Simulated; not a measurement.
Working through a frozen displacement of one atom of SrMg, space group P-6m2

With the program, Python API.

Run as a notebook:

```python
import dft as az
from ase import Atoms
import numpy as np

FUNCTIONAL = "pbe"
KGRID = (4, 4, 3)
BETA = 0.1

atoms = Atoms(
    ["Sr", "Mg"],
    scaled_positions=[
        [0.0, 0.0, 0.0],
        [2 / 3, 1 / 3, 0.5],
    ],
    cell=[
        [4.05167434, 0.0, 0.0],
        [-2.02583717, 3.5088529, 0.0],
        [0.0, 0.0, 5.58938],
    ],
    pbc=True,
)
srmg = az.Crystal.from_ase(atoms)
```

```python
inverse = np.linalg.inv(np.array(srmg.lattice.vectors))
home = np.array(srmg.sites[0].position)
values = np.linspace(-0.2, 0.2, 5)
energies, pulls = [], []
for shift in values:
    moved = srmg.move(0, to=home + shift * inverse[0])
    calculation = (
        moved.calculation()
        .functional(FUNCTIONAL)  # exchange and correlation
        .pseudopotentials("nc")  # how the cores are treated
        .accuracy("low")
        .kpoints(*KGRID, center="gamma")  # symmetry reduces this mesh to its irreducible points
        .occupations(az.OccupationsMethod.FERMI_DIRAC)  # the run then minimises F = E - TS
        .mixing("anderson", beta=BETA)  # how the next input density is formed
        .forces()
    )
    report = calculation.run(threads=1, backend="cpu").report
    energies.append(report["free_energy_ev"])
    pulls.append(report["forces_ev_ang"][0][0])
```

    DeckWarning: basis.ecutwfc = 1142.878222 eV, auto-derived from the records' recommended cutoffs: set by Mg (normal level)

```python
# the force is minus the slope of the free energy
print("shift (A)   dE (eV)   force along x (eV/A)")
for shift, e, f in zip(values, energies, pulls):
    print(f"{shift:8.3f} {e - energies[2]:10.5f} {f:12.4f}")
print(f"stiffness from energies {2 * np.polyfit(values, energies, 2)[0]:.3f}, from forces {-np.polyfit(values, pulls, 1)[0]:.3f} eV/A^2")
```

    shift (A)   dE (eV)   force along x (eV/A)
      -0.200    0.01716       0.1705
      -0.100    0.00431       0.0861
       0.000    0.00000      -0.0000
       0.100    0.00431      -0.0861
       0.200    0.01716      -0.1705
    stiffness from energies 0.857, from forces 0.854 eV/A^2

The curvature of the energy gives 0.857 eV/Å² and the slope of the force 0.854 eV/Å², a positive curvature.

What to keep in mind:
- The settings weren't tested for convergence.
- The mesh is modest for a metal, so energies can be off by several to tens of meV an atom and pressures by half a GPa or more; differences at equal mesh fare better.
- In a metal a curvature from energy changes of a few meV or less hangs on mesh and smearing, in size and even in sign.
- This cell is a computed structure, which may not be the phase found in nature.
- Warnings are shown shortened and without file and line.
- All periodic images of the atom move with it, so the curvature is one diagonal element of the zone-centre force constants and no normal mode; a positive value doesn't exclude soft modes in which several atoms move.
- The whole script took 39 s on 1 thread of Arm Neoverse V2, on a shared host, peak memory 0.44 GiB.

(Lines on the test bed's own set-up are left out of the output.)
